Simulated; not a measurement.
**GeHO (quartet): correlated methods under varied settings at angle O2–Ge1–H3 = 86.7°**

Aim: run GeHO (quartet) at one geometry under a spread of methods and options, and see what each costs and gives.

Method: the settings change from run to run; program: unnamed code, Gaussian basis.

30 further runs of the same task are left out: 15 for a known fault of the program, 12 that didn't finish, 3 set aside as unsound or not needed.

## 1. The geometry

The geometry derives from a PBE0/def2-TZVP stationary point (not a proven minimum). One angle is set to the value named; bond lengths are kept. No spin-orbit coupling is included. The filled d shell of Ge may be among the frozen orbitals whatever the setting's name suggests; the logs give the count.

3 atoms, charge 0, spin multiplicity 4.

Atoms are counted from 1 here; the program's logs count them from 0.

Bond lengths: Ge1–O2 1.855 Å, Ge1–H3 1.563 Å. Angles: O2–Ge1–H3 86.7°.

## 2. CCSD/cc-pVDZ

Input file in.yaml:

```yaml
crystal:
  periodic: [false, false, false]
  atoms:
    - {symbol: Ge, position_ang: [0.000000, -0.117904, 0.310950]}
    - {symbol: O, position_ang: [0.000000, 0.447398, -1.455906]}
    - {symbol: H, position_ang: [0.000000, 1.395347, 0.700668]}
basis:
  gaussian: {orbitals: cc-pVDZ}
magnetization: {spin_polarized: true, initial_magnetization: 3}
hamiltonian: {xc: {name: PBE0}}
correlation: {method: ccsd, electrons: all}
scf: {lower_state_search: off}
```

Command:

```bash
$ dft run in.yaml --threads 1 --pin off --events-out ev --progress --plain --max-ram 2393MiB
```

The program printed, cut to the lines that bear on the results:

```text
Functional definition: PBE0
  name "PBE0"
  cite "Adamo & Barone, J. Chem. Phys. 110, 6158 (1999) doi:10.1063/1.478522"
  cite "Perdew, Burke & Ernzerhof, Phys. Rev. Lett. 77, 3865 (1996) doi:10.1103/PhysRevLett.77.3865"
  parent pbe
[...]
500 factors; integrals over basis functions are off by at most 1.1e-3 eV
[...]
mean field -58566.41259857 eV, -2152.2759652573 hartree, gradient 5.5e-6 eV, S^2 3.756920; 0 other end points of the search recorded, 0 dependent functions left out
reference -58521.77586990 eV, -2150.6355957346 hartree; 22, 19 occupied and 24, 27 virtual orbitals, 500 factors
second order -6.84585334 eV of doubles, -0.41316615 eV of singles
cycle   1  -7.13513052 eV  change    1.1e-1 eV  update   9.2e-2
[...]
cycle  12  -7.46146153 eV  change    5.3e-6 eV  update   4.7e-5
Total energy: -58529.23733143 eV, -2150.9097993882 hartree
Checks for a lower state left out: stability, starts, cluster_reference, orbital_swaps, neighbouring_geometries, increment
```

Run time: 3.5 s. Hardware: 1 thread of Arm Neoverse V1, shared host.

From the report: ⟨S²⟩ of the determinant 3.757 (pure quartet: 3.75); correlation -7.4615 eV; T1 0.010; largest double amplitude 0.04. The orbitals are Kohn-Sham ones, so correlation energy and T1 don't compare with those on Hartree-Fock orbitals.

## 3. HF/STO-3G

Input file in.yaml:

```yaml
crystal:
  periodic: [false, false, false]
  atoms:
    - {symbol: Ge, position_ang: [0.000000, -0.117904, 0.310950]}
    - {symbol: O, position_ang: [0.000000, 0.447398, -1.455906]}
    - {symbol: H, position_ang: [0.000000, 1.395347, 0.700668]}
basis:
  gaussian: {orbitals: STO-3G}
magnetization: {spin_polarized: true, initial_magnetization: 3}
hamiltonian: {xc: hf}
scf: {lower_state_search: full}
output: {forces: true, orbitals: {seedname: orbitals}}
```

The command is unchanged.

The program printed, cut to the lines that bear on the results:

```text
Functional definition: HF
  name "HF"
  cite "Fock, Z. Phys. 61, 126 (1930) doi:10.1007/BF01340294"
  parent pbe
[...]
262 factors; integrals over basis functions are off by at most 2.3e-5 eV
[...]
mean field -57852.51884028 eV, -2126.0408535348 hartree, gradient 4.7e-6 eV, S^2 3.774616; 9 other end points of the search recorded, 0 dependent functions left out
[...]
reference -57852.51884028 eV, -2126.0408535348 hartree; 22, 19 occupied and 2, 5 virtual orbitals, 262 factors
Total energy: -57852.51884028 eV, -2126.0408535348 hartree
Atom 0 at     0.000000    -0.117904     0.310950 Å, force     0.000000     3.507686    -0.613319 eV/Å
Atom 1 at     0.000000     0.447398    -1.455906 Å, force     0.000000    -1.065780    -0.003513 eV/Å
Atom 2 at     0.000000     1.395347     0.700668 Å, force    -0.000000    -2.441907     0.616832 eV/Å
Dipole moment:    -0.000000    -0.307308     0.317698 e Å
```

It took 0.81 s on 1 thread of Arm Neoverse V1, shared host.

From the report: ⟨S²⟩ of the determinant 3.775 (pure quartet: 3.75).

## 4. CCSD on ROHF/cc-pVDZ

Input file in.yaml:

```yaml
crystal:
  periodic: [false, false, false]
  atoms:
    - {symbol: Ge, position_ang: [0.000000, -0.117904, 0.310950]}
    - {symbol: O, position_ang: [0.000000, 0.447398, -1.455906]}
    - {symbol: H, position_ang: [0.000000, 1.395347, 0.700668]}
basis:
  gaussian: {orbitals: cc-pVDZ}
magnetization: {spin_polarized: false, initial_magnetization: 3}
correlation: {method: ccsd, electrons: all}
```

Same command.

The program printed, cut to the lines that bear on the results:

```text
Functional definition: HF
  name "HF"
  cite "Fock, Z. Phys. 61, 126 (1930) doi:10.1007/BF01340294"
  parent pbe
[...]
500 factors; integrals over basis functions are off by at most 1.1e-3 eV
[...]
mean field -58522.14910607 eV, -2150.6493119108 hartree, gradient 2.3e-6 eV, S^2 3.750000; 11 other end points of the search recorded, 0 dependent functions left out
[...]
determinant -58522.14910607 eV, -2150.6493119108 hartree, with singles and doubles -58529.26426589 eV, -2150.9107892112 hartree
determinant -58522.03884469 eV, -2150.6452598797 hartree, with singles and doubles -58529.22264900 eV, -2150.9092598187 hartree
determinant -58519.22440103 eV, -2150.5418309830 hartree, with singles and doubles -58526.52679960 eV, -2150.8101891808 hartree
determinant -58518.78750935 eV, -2150.5257755096 hartree, with singles and doubles -58526.14188154 eV, -2150.7960437029 hartree
determinant -58522.14910607 eV, -2150.6493119108 hartree, with singles and doubles -58529.27162066 eV, -2150.9110594940 hartree
determinant -58522.03884469 eV, -2150.6452598797 hartree, with singles and doubles -58529.23513684 eV, -2150.9097187384 hartree
reference -58522.14910607 eV, -2150.6493119108 hartree; 22, 19 occupied and 24, 27 virtual orbitals, 500 factors
second order -6.30012063 eV of doubles, -0.11945442 eV of singles
cycle   1  -7.12251145 eV  change    3.1e-6 eV  update   3.4e-6
Total energy: -58529.27161753 eV, -2150.9110593789 hartree
```

It took 20 s on 1 thread of Arm Neoverse V1, shared host.

From the report: correlation -7.1225 eV; T1 0.019; largest double amplitude 0.04.

## 5. MP2 on ROHF/6-31G*

in.yaml, as its differences from that of step 4:

```diff
@@ -7,4 +7,5 @@
 basis:
-  gaussian: {orbitals: cc-pVDZ}
+  gaussian: {orbitals: "6-31G*", fitting: {mean_field: def2-universal-jkfit}}
 magnetization: {spin_polarized: false, initial_magnetization: 3}
-correlation: {method: ccsd, electrons: all}
+correlation: {method: mp2, electrons: all}
+scf: {lower_state_search: full}
```

Launched as before.

The program printed, cut to the lines that bear on the results:

```text
Functional definition: HF
  name "HF"
  cite "Fock, Z. Phys. 61, 126 (1930) doi:10.1007/BF01340294"
  parent pbe
[...]
361 factors; integrals over basis functions are off by at most 8.9e-2 eV
[...]
mean field -58515.00889582 eV, -2150.3869140240 hartree, gradient 3.1e-6 eV, S^2 3.750000; 14 other end points of the search recorded, 0 dependent functions left out
[...]
reference -58515.00889582 eV, -2150.3869140240 hartree; 22, 19 occupied and 30, 33 virtual orbitals, 361 factors
second order -11.61732134 eV of doubles, -0.11984932 eV of singles
Total energy: -58526.74606649 eV, -2150.8182470900 hartree
```

It took 6 s on 1 thread of Arm Neoverse V1, shared host.

## 6. CCSDT on ROHF/cc-pVDZ

Input file in.yaml:

```yaml
crystal:
  periodic: [false, false, false]
  atoms:
    - {symbol: Ge, position_ang: [0.000000, -0.117904, 0.310950]}
    - {symbol: O, position_ang: [0.000000, 0.447398, -1.455906]}
    - {symbol: H, position_ang: [0.000000, 1.395347, 0.700668]}
basis:
  gaussian: {orbitals: cc-pVDZ}
magnetization: {spin_polarized: false, initial_magnetization: 3}
correlation: {method: ccsdt, electrons: outside_noble_gas}
accuracy: high
```

Launched as before.

The program printed, cut to the lines that bear on the results:

```text
Functional definition: HF
  name "HF"
  cite "Fock, Z. Phys. 61, 126 (1930) doi:10.1007/BF01340294"
  parent pbe
[...]
911 factors; integrals over basis functions are off by at most 4.4e-9 eV
[...]
mean field -58522.14932739 eV, -2150.6493200441 hartree, gradient 1.3e-8 eV, S^2 3.750000; 11 other end points of the search recorded, 0 dependent functions left out
[...]
determinant -58522.14932739 eV, -2150.6493200441 hartree, with singles and doubles -58528.51745472 eV, -2150.8833444070 hartree
determinant -58522.03906528 eV, -2150.6452679863 hartree, with singles and doubles -58528.47466576 eV, -2150.8817719418 hartree
determinant -58519.22465131 eV, -2150.5418401804 hartree, with singles and doubles -58525.79906460 eV, -2150.7834454126 hartree
determinant -58518.78777028 eV, -2150.5257850989 hartree, with singles and doubles -58525.41128473 eV, -2150.7691947651 hartree
determinant -58522.14932739 eV, -2150.6493200441 hartree, with singles and doubles -58528.52464784 eV, -2150.8836087491 hartree
determinant -58522.03906528 eV, -2150.6452679863 hartree, with singles and doubles -58528.48683415 eV, -2150.8822191216 hartree
[...]
15 core orbitals not correlated: weight in the atoms' cores, before any rotation towards them, 0.995 or more for the frozen orbitals, at most 0.005 for the correlated occupied ones
reference -58522.14932739 eV, -2150.6493200441 hartree; 7, 4 occupied and 24, 27 virtual orbitals, 911 factors
second order -5.54213911 eV of doubles, -0.10818301 eV of singles
cycle   1  -6.05834954 eV  change   -4.1e-1 eV  update   8.6e-2
[...]
cycle  44  -6.56124125 eV  change  -8.9e-10 eV  update  7.9e-10
Total energy: -58528.71056865 eV, -2150.8904412128 hartree
```

Wall time 21 s (1 thread of Arm Neoverse V1, shared host).

From the report: correlation -6.5612 eV; T1 0.039; largest double amplitude 0.04.

## 7. CCSD(T) on UHF/def2-SVPD

Input file in.yaml:

```yaml
crystal:
  periodic: [false, false, false]
  atoms:
    - {symbol: Ge, position_ang: [0.000000, -0.117904, 0.310950]}
    - {symbol: O, position_ang: [0.000000, 0.447398, -1.455906]}
    - {symbol: H, position_ang: [0.000000, 1.395347, 0.700668]}
basis:
  gaussian: {orbitals: def2-SVPD}
magnetization: {spin_polarized: true, initial_magnetization: 3}
correlation: {method: ccsd_t, electrons: outside_noble_gas, diis_vectors: 1}
accuracy: high
scf: {lower_state_search: light}
```

The command is unchanged.

The program printed, cut to the lines that bear on the results:

```text
Functional definition: HF
  name "HF"
  cite "Fock, Z. Phys. 61, 126 (1930) doi:10.1007/BF01340294"
  parent pbe
[...]
1275 factors; integrals over basis functions are off by at most 4.1e-9 eV
[...]
mean field -58514.46820175 eV, -2150.3670438832 hartree, gradient 1.9e-8 eV, S^2 3.771249; 15 other end points of the search recorded, 0 dependent functions left out
determinant -58514.46820175 eV, -2150.3670438832 hartree, with singles and doubles -58520.96335613 eV, -2150.6057364042 hartree
determinant -58514.37884828 eV, -2150.3637602037 hartree, with singles and doubles -58520.90398650 eV, -2150.6035546106 hartree
determinant -58512.70098716 eV, -2150.3020999450 hartree, with singles and doubles -58519.47820101 eV, -2150.5511579600 hartree
determinant -58512.14545663 eV, -2150.2816845745 hartree, with singles and doubles -58518.31057719 eV, -2150.5082485763 hartree
[...]
determinant -58511.32635982 eV, -2150.2515833219 hartree, with singles and doubles -58517.96742576 eV, -2150.4956379937 hartree
determinant -58514.46820175 eV, -2150.3670438832 hartree, with singles and doubles -58520.98014305 eV, -2150.6063533120 hartree
determinant -58514.37884828 eV, -2150.3637602037 hartree, with singles and doubles -58520.92211820 eV, -2150.6042209380 hartree
15 core orbitals not correlated: weight in the atoms' cores, before any rotation towards them, 0.994 or more for the frozen orbitals, at most 0.005 for the correlated occupied ones
reference -58514.46820175 eV, -2150.3670438832 hartree; 7, 4 occupied and 47, 50 virtual orbitals, 1275 factors
second order -5.78263128 eV of doubles, -0.00000000 eV of singles
cycle   1  -6.51194335 eV  change   -2.0e-6 eV  update   3.0e-6
[...]
cycle  42  -6.51194416 eV  change  -7.1e-11 eV  update  8.5e-10
perturbative correction -0.19683698 eV, -0.0072336254 hartree
Total energy: -58521.17698288 eV, -2150.6135870424 hartree
```

Run time: 38 s. Hardware: 1 thread of Arm Neoverse V1, shared host; peak memory 0.3 GiB.

From the report: ⟨S²⟩ of the determinant 3.771 (pure quartet: 3.75); correlation -6.7088 eV; T1 0.029; largest double amplitude 0.03.

## 8. All runs side by side

Where basis and cores are those of an earlier UCCSDT(Q)/cc-pVDZ run (-58528.7382 eV), and the state is the same kind, the miss against it is given.

| level | correlated | functions | energy (eV) | from UCCSDT(Q) (meV) | time |
| --- | --- | --- | --- | --- | --- |
| CCSD/cc-pVDZ (on PBE0 orbitals) | all | 46 | -58529.2373 |  | 3.5 s |
| HF/STO-3G |  | 24 | -57852.5188 |  | 0.81 s |
| CCSD on ROHF/cc-pVDZ | all | 46 | -58529.2716 |  | 20 s |
| MP2 on ROHF/6-31G* | all | 52 | -58526.7461 |  | 6 s |
| CCSDT on ROHF/cc-pVDZ | outside noble gas | 46 | -58528.7106 | 27.6 | 21 s |
| CCSD(T) on UHF/def2-SVPD | outside noble gas | 69 | -58521.1770 |  | 38 s |

## 9. Summary of results

```
quantity                           value
    runs                               6
quickest               HF/STO-3G, 0.81 s
 slowest  CCSD(T) on UHF/def2-SVPD, 38 s
```

What this shows: Total energies in different bases, with other cores or another treatment of relativity can't be set against each other. CCSD(T) on UHF/def2-SVPD took 47 times as long as HF/STO-3G; the jobs differ in more than the method.
